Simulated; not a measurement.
**The series with 17 electrons, Cl to U⁷⁵⁺**

What does a rising nuclear charge do to the levels of a fixed set of electrons? The series is run ion by ion, all in [Ne] 3s2 3p5.

Program: a radial shooting solver on a logarithmic mesh, Libxc functionals. Level of theory: scalar-relativistic Kohn-Sham, SCAN, spin-unpolarised, spherical densities, finite nucleus. These are calculated values, not measurements, unless marked.

## 1. The system

```
electrons     : 17
ions          : Cl, Ti⁵⁺, Co¹⁰⁺, Ge¹⁵⁺, Rb²⁰⁺, Mo²⁵⁺, Ag³⁰⁺, Te³⁵⁺, La⁴⁰⁺, Sm⁴⁵⁺, Ho⁵⁰⁺, Hf⁵⁵⁺, Ir⁶⁰⁺, Pb⁶⁵⁺, Fr⁷⁰⁺, U⁷⁵⁺
configuration : [Ne] 3s2 3p5
```

Outer shells as boxes (Hund's rule):

[Ne] 3s2 3p5
```
[Ne] core
3s [↑↓]
3p [↑↓][↑↓][↑ ]
```

In the logs a row gives level, spin channel, occupation and eigenvalue; Etot, Ekin, Encl (electron-nucleus), Eh (Hartree) and Exc are energies, all in hartree; err is the last residual, it the number of iterations.

## 2. Cl

Settings of this run:

```text
Z 17
configuration [Ne] 3s2 3p5
relativity scalar-relativistic
functional scan,scan
spin unpolarised
nucleus finite rms 3.3654 fm
c 137.035999084
```

What it wrote:

```text
1s      1   2.0000        -101.64405510
2s      1   2.0000          -9.48321228
2p      1   6.0000          -7.16031843
3s      1   2.0000          -0.79537362
3p      1   5.0000          -0.32793332
Etot -461.65365256813203
Ekin 463.7486052680112
Encl -1100.7250269879291
Eh 203.6321519528923
Exc -28.309382801106423
err 1.3235880905273567e-06
it 16
```

The top filled level is 3p, -8.924 eV.

Sizes of the orbitals, from the radial functions (bohr):

```tsv
level	occupation	energy (eV)	<r>	outermost maximum (interpolated)	90 % within	nodes
1s	2	-2765.9	0.09099	0.0595	0.163	0
2s	2	-258.05	0.4424	0.361	0.691	1
2p	6	-194.84	0.4061	0.302	0.673	0
3s	2	-21.643	1.544	1.29	2.35	2
3p	5	-8.924	1.835	1.43	2.90	1
```

Radial density 4πr²ρ:

```tsv
r (bohr)	4πr²ρ (e/bohr)
0.00295	0.3348
0.00426	0.6647
0.00616	1.294
0.00883	2.414
0.0128	4.386
0.0184	7.513
0.0266	11.83
0.0382	16.41
0.0551	19.46
0.0797	18.63
0.115	14.83
0.165	13.48
0.238	17.32
0.344	19.11
0.498	12.29
0.713	4.815
1.03	3.958
1.49	4.482
2.15	2.484
3.08	0.6679
4.45	0.07558
6.44	0.002924
```

## 3. Ti⁵⁺

Settings of this run:

```text
Z 22
configuration [Ne] 3s2 3p5
relativity scalar-relativistic
functional scan,scan
spin unpolarised
nucleus finite rms 3.5921 fm
c 137.035999084
```

What it wrote:

```text
1s      1   2.0000        -182.67734510
2s      1   2.0000         -23.00949984
2p      1   6.0000         -19.51623986
3s      1   2.0000          -5.04303491
3p      1   5.0000          -4.08332599
Etot -846.8600603713894
Ekin 854.2118468147977
Encl -1963.8873086986962
Eh 302.7828627641711
Exc -39.967461251661916
err 7.660850071744291e-07
it 17
```

3p is the highest filled level (-111.11 eV).

## 4. Co¹⁰⁺

Settings of this run:

```text
Z 27
configuration [Ne] 3s2 3p5
relativity scalar-relativistic
functional scan,scan
spin unpolarised
nucleus finite rms 3.7875 fm
c 137.035999084
```

What it wrote:

```text
1s      1   2.0000        -289.73060510
2s      1   2.0000         -43.20227099
2p      1   6.0000         -38.37078580
3s      1   2.0000         -12.26478905
3p      1   5.0000         -10.77551040
Etot -1355.2673581029728
Ekin 1373.7436119352153
Encl -3077.564704808059
Eh 400.1377056878256
Exc -51.58397091795479
err 2.057065688999851e-06
it 15
```

3p is the highest filled level (-293.22 eV).

## 5. Ge¹⁵⁺

Settings of this run:

```text
Z 32
configuration [Ne] 3s2 3p5
relativity scalar-relativistic
functional scan,scan
spin unpolarised
nucleus finite rms 4.0742 fm
c 137.035999084
```

What it wrote:

```text
1s      1   2.0000        -423.17821844
2s      1   2.0000         -70.05565158
2p      1   6.0000         -63.64198181
3s      1   2.0000         -22.40179112
3p      1   5.0000         -20.32456658
Etot -1988.5158290151903
Ekin 2027.3819840608544
Encl -4450.252927054886
Eh 497.6441157317826
Exc -63.28900175294157
err 7.71404704580148e-07
it 15
```

The top filled level is 3p, -553.06 eV.

## 6. Rb²⁰⁺

Settings of this run:

```text
Z 37
configuration [Ne] 3s2 3p5
relativity scalar-relativistic
functional scan,scan
spin unpolarised
nucleus finite rms 4.2036 fm
c 137.035999084
```

What it wrote:

```text
1s      1   2.0000        -583.61126469
2s      1   2.0000        -103.71087969
2p      1   6.0000         -95.36108543
3s      1   2.0000         -35.48708586
3p      1   5.0000         -32.73273982
Etot -2748.926442306593
Ekin 2821.9030406576903
Encl -6091.60299660544
Eh 595.9112624008625
Exc -75.13774875970563
err 1.0485943448242237e-06
it 14
```

3p is the highest filled level (-890.70 eV).

## 7. Mo²⁵⁺

Settings of this run:

```text
Z 42
configuration [Ne] 3s2 3p5
relativity scalar-relativistic
functional scan,scan
spin unpolarised
nucleus finite rms 4.4091 fm
c 137.035999084
```

What it wrote:

```text
1s      1   2.0000        -771.78145929
2s      1   2.0000        -144.37561104
2p      1   6.0000        -133.59580934
3s      1   2.0000         -51.58294240
3p      1   5.0000         -48.02297436
Etot -3639.4139864495573
Ekin 3765.8136906083428
Encl -8013.359709273713
Eh 695.3048656449034
Exc -87.17283342909118
err 5.539973369715758e-07
it 14
```

The top filled level is 3p, -1306.8 eV.

## 8. Ag³⁰⁺

Settings of this run:

```text
Z 47
configuration [Ne] 3s2 3p5
relativity scalar-relativistic
functional scan,scan
spin unpolarised
nucleus finite rms 4.5454 fm
c 137.035999084
```

What it wrote:

```text
1s      1   2.0000        -988.61073296
2s      1   2.0000        -192.31544503
2p      1   6.0000        -178.43377128
3s      1   2.0000         -70.77285117
3p      1   5.0000         -66.22928380
Etot -4663.503379487189
Ekin 4869.698032103513
Encl -10229.893187228294
Eh 796.1272454647783
Exc -99.43546982718536
err 3.6456332497075187e-06
it 13
```

3p is the highest filled level (-1802.2 eV).

## 9. Te³⁵⁺

Settings of this run:

```text
Z 52
configuration [Ne] 3s2 3p5
relativity scalar-relativistic
functional scan,scan
spin unpolarised
nucleus finite rms 4.7423 fm
c 137.035999084
```

What it wrote:

```text
1s      1   2.0000       -1235.20721472
2s      1   2.0000        -247.85700426
2p      1   6.0000        -229.98030008
3s      1   2.0000         -93.16094783
3p      1   5.0000         -87.39424031
Etot -5825.388004466075
Ekin 6146.5435785699765
Encl -12758.62830415446
Eh 898.6651802194094
Exc -111.96845910100046
err 2.8148155149248968e-06
it 13
```

The top filled level is 3p, -2378.1 eV.

## 10. La⁴⁰⁺

Settings of this run:

```text
Z 57
configuration [Ne] 3s2 3p5
relativity scalar-relativistic
functional scan,scan
spin unpolarised
nucleus finite rms 4.855 fm
c 137.035999084
```

What it wrote:

```text
1s      1   2.0000       -1512.90453489
2s      1   2.0000        -311.39747800
2p      1   6.0000        -288.35756709
3s      1   2.0000        -118.87421686
3p      1   5.0000        -111.56821175
Etot -7130.045054862277
Ekin 7612.355261228225
Encl -15620.794682888049
Eh 1003.2129458376301
Exc -124.81857904008308
err 3.1143238800461097e-06
it 12
```

3p is the highest filled level (-3035.9 eV).

## 11. Sm⁴⁵⁺

Settings of this run:

```text
Z 62
configuration [Ne] 3s2 3p5
relativity scalar-relativistic
functional scan,scan
spin unpolarised
nucleus finite rms 5.0819 fm
c 137.035999084
```

What it wrote:

```text
1s      1   2.0000       -1823.27779793
2s      1   2.0000        -383.41407613
2p      1   6.0000        -353.70484661
3s      1   2.0000        -148.06514089
3p      1   5.0000        -138.80927291
Etot -8583.301866277332
Ekin 9286.644873218414
Encl -18841.99093492866
Eh 1110.0816841524716
Exc -138.03748871955705
err 4.441849029251909e-06
it 11
```

Highest occupied level: 3p at -3777.2 eV.

## 12. Ho⁵⁰⁺

Settings of this run:

```text
Z 67
configuration [Ne] 3s2 3p5
relativity scalar-relativistic
functional scan,scan
spin unpolarised
nucleus finite rms 5.2022 fm
c 137.035999084
```

What it wrote:

```text
1s      1   2.0000       -2168.23740945
2s      1   2.0000        -464.48593538
2p      1   6.0000        -426.17734521
3s      1   2.0000        -180.91770968
3p      1   5.0000        -169.18327277
Etot -10192.088733955823
Ekin 11193.843476604201
Encl -22453.86369325314
Eh 1219.6166970954605
Exc -151.68521440234298
err 3.6325291583587024e-06
it 11
```

3p is the highest filled level (-4603.7 eV).

## 13. Hf⁵⁵⁺

Settings of this run:

```text
Z 72
configuration [Ne] 3s2 3p5
relativity scalar-relativistic
functional scan,scan
spin unpolarised
nucleus finite rms 5.347 fm
c 137.035999084
```

What it wrote:

```text
1s      1   2.0000       -2550.03881803
2s      1   2.0000        -555.30900672
2p      1   6.0000        -505.94905469
3s      1   2.0000        -217.65187149
3p      1   5.0000        -202.76424874
Etot -11964.517389918168
Ekin 13364.028613558301
Encl -26494.91432062628
Eh 1332.19870121294
Exc -165.8303840631279
err 5.241161283446283e-06
it 11
```

Highest occupied level: 3p at -5517.5 eV.

## 14. Ir⁶⁰⁺

Settings of this run:

```text
Z 77
configuration [Ne] 3s2 3p5
relativity scalar-relativistic
functional scan,scan
spin unpolarised
nucleus finite rms 5.4032 fm
c 137.035999084
```

What it wrote:

```text
1s      1   2.0000       -2971.44517947
2s      1   2.0000        -656.73575111
2p      1   6.0000        -593.21154165
3s      1   2.0000        -258.53449897
3p      1   5.0000        -239.63471606
Etot -13910.322830275607
Ekin 15835.62836299159
Encl -31013.6622522474
Eh 1448.2668461885999
Exc -180.5557872083987
err 5.167717617740288e-06
it 11
```

3p is the highest filled level (-6520.8 eV).

## 15. Pb⁶⁵⁺

Settings of this run:

```text
Z 82
configuration [Ne] 3s2 3p5
relativity scalar-relativistic
functional scan,scan
spin unpolarised
nucleus finite rms 5.5012 fm
c 137.035999084
```

What it wrote:

```text
1s      1   2.0000       -3435.72486226
2s      1   2.0000        -769.79806941
2p      1   6.0000        -688.17547229
3s      1   2.0000        -303.88617759
3p      1   5.0000        -279.88635821
Etot -16040.931297767696
Ekin 18656.675005889236
Encl -36069.96722929132
Eh 1568.319920680759
Exc -195.958995046374
err 5.927253266976948e-06
it 11
```

3p is the highest filled level (-7616.1 eV).

## 16. Fr⁷⁰⁺

Settings of this run:

```text
Z 87
configuration [Ne] 3s2 3p5
relativity scalar-relativistic
functional scan,scan
spin unpolarised
nucleus finite rms 5.6951 fm
c 137.035999084
```

What it wrote:

```text
1s      1   2.0000       -3946.80981127
2s      1   2.0000        -895.75928293
2p      1   6.0000        -791.07187791
3s      1   2.0000        -354.09555039
3p      1   5.0000        -323.62061264
Etot -18369.93929527751
Ekin 21888.295689976032
Encl -41739.01423420241
Eh 1692.937591539718
Exc -212.15834259084724
err 6.384395392770954e-06
it 11
```

Highest occupied level: 3p at -8806.2 eV.

## 17. U⁷⁵⁺

Settings of this run:

```text
Z 92
configuration [Ne] 3s2 3p5
relativity scalar-relativistic
functional scan,scan
spin unpolarised
nucleus finite rms 5.8571 fm
c 137.035999084
```

What it wrote:

```text
1s      1   2.0000       -4509.68704876
2s      1   2.0000       -1036.21661735
2p      1   6.0000        -902.15282440
3s      1   2.0000        -409.64720828
3p      1   5.0000        -370.94910305
Etot -20914.205545755907
Ekin 25612.490490542732
Encl -48120.21727180174
Eh 1822.8273391972198
Exc -229.3061036941178
err 8.393829155618448e-06
it 11
```

The top filled level is 3p, -10094.0 eV.

## 18. Results

```tsv
ion	E (hartree)	ε(1s) (eV)	ε(2s) (eV)	ε(2p) (eV)	ε(3s) (eV)	ε(3p) (eV)	<r>(3p) (bohr)
Cl	-461.65365	-2765.9	-258.05	-194.84	-21.643	-8.924	1.835
Ti⁵⁺	-846.86006	-4970.9	-626.12	-531.06	-137.23	-111.11	0.9956
Co¹⁰⁺	-1355.26736	-7884.0	-1175.6	-1044.1	-333.74	-293.22	0.7006
Ge¹⁵⁺	-1988.51583	-11515.3	-1906.3	-1731.8	-609.58	-553.06	0.5426
Rb²⁰⁺	-2748.92644	-15880.9	-2822.1	-2594.9	-965.65	-890.70	0.4430
Mo²⁵⁺	-3639.41399	-21001	-3928.7	-3635.3	-1403.6	-1306.8	0.3741
Ag³⁰⁺	-4663.50338	-26901	-5233.2	-4855.4	-1925.8	-1802.2	0.3235
Te³⁵⁺	-5825.38800	-33612	-6744.5	-6258.1	-2535.0	-2378.1	0.2847
La⁴⁰⁺	-7130.0451	-41168	-8473.6	-7846.6	-3234.7	-3035.9	0.2539
Sm⁴⁵⁺	-8583.3019	-49614	-10433.2	-9624.8	-4029.1	-3777.2	0.2289
Ho⁵⁰⁺	-10192.0887	-59001	-12639.3	-11596.9	-4923.0	-4603.7	0.2081
Hf⁵⁵⁺	-11964.5174	-69390	-15110.7	-13767.6	-5922.6	-5517.5	0.1905
Ir⁶⁰⁺	-13910.3228	-80857	-17870.7	-16142.1	-7035.1	-6520.8	0.1754
Pb⁶⁵⁺	-16040.9313	-93491	-20947	-18726.2	-8269.2	-7616.1	0.1624
Fr⁷⁰⁺	-18369.9393	-107398	-24375	-21526	-9635.4	-8806.2	0.1509
U⁷⁵⁺	-20914.2055	-122715	-28197	-24549	-11147.1	-10094.0	0.1408
```

In words: Between Cl and U⁷⁵⁺, 3p binds 1131 times more strongly and its mean radius falls by a factor 13.0. The order of these tabulated levels, which need not hold every outer shell, does not change along the series. The configuration is held, so it need not be the ground state of every ion.

Time and hardware: 16 timed runs behind this took 0.06 to 0.08 s of wall time each (median 0.07 s), on one thread (processor not recorded).
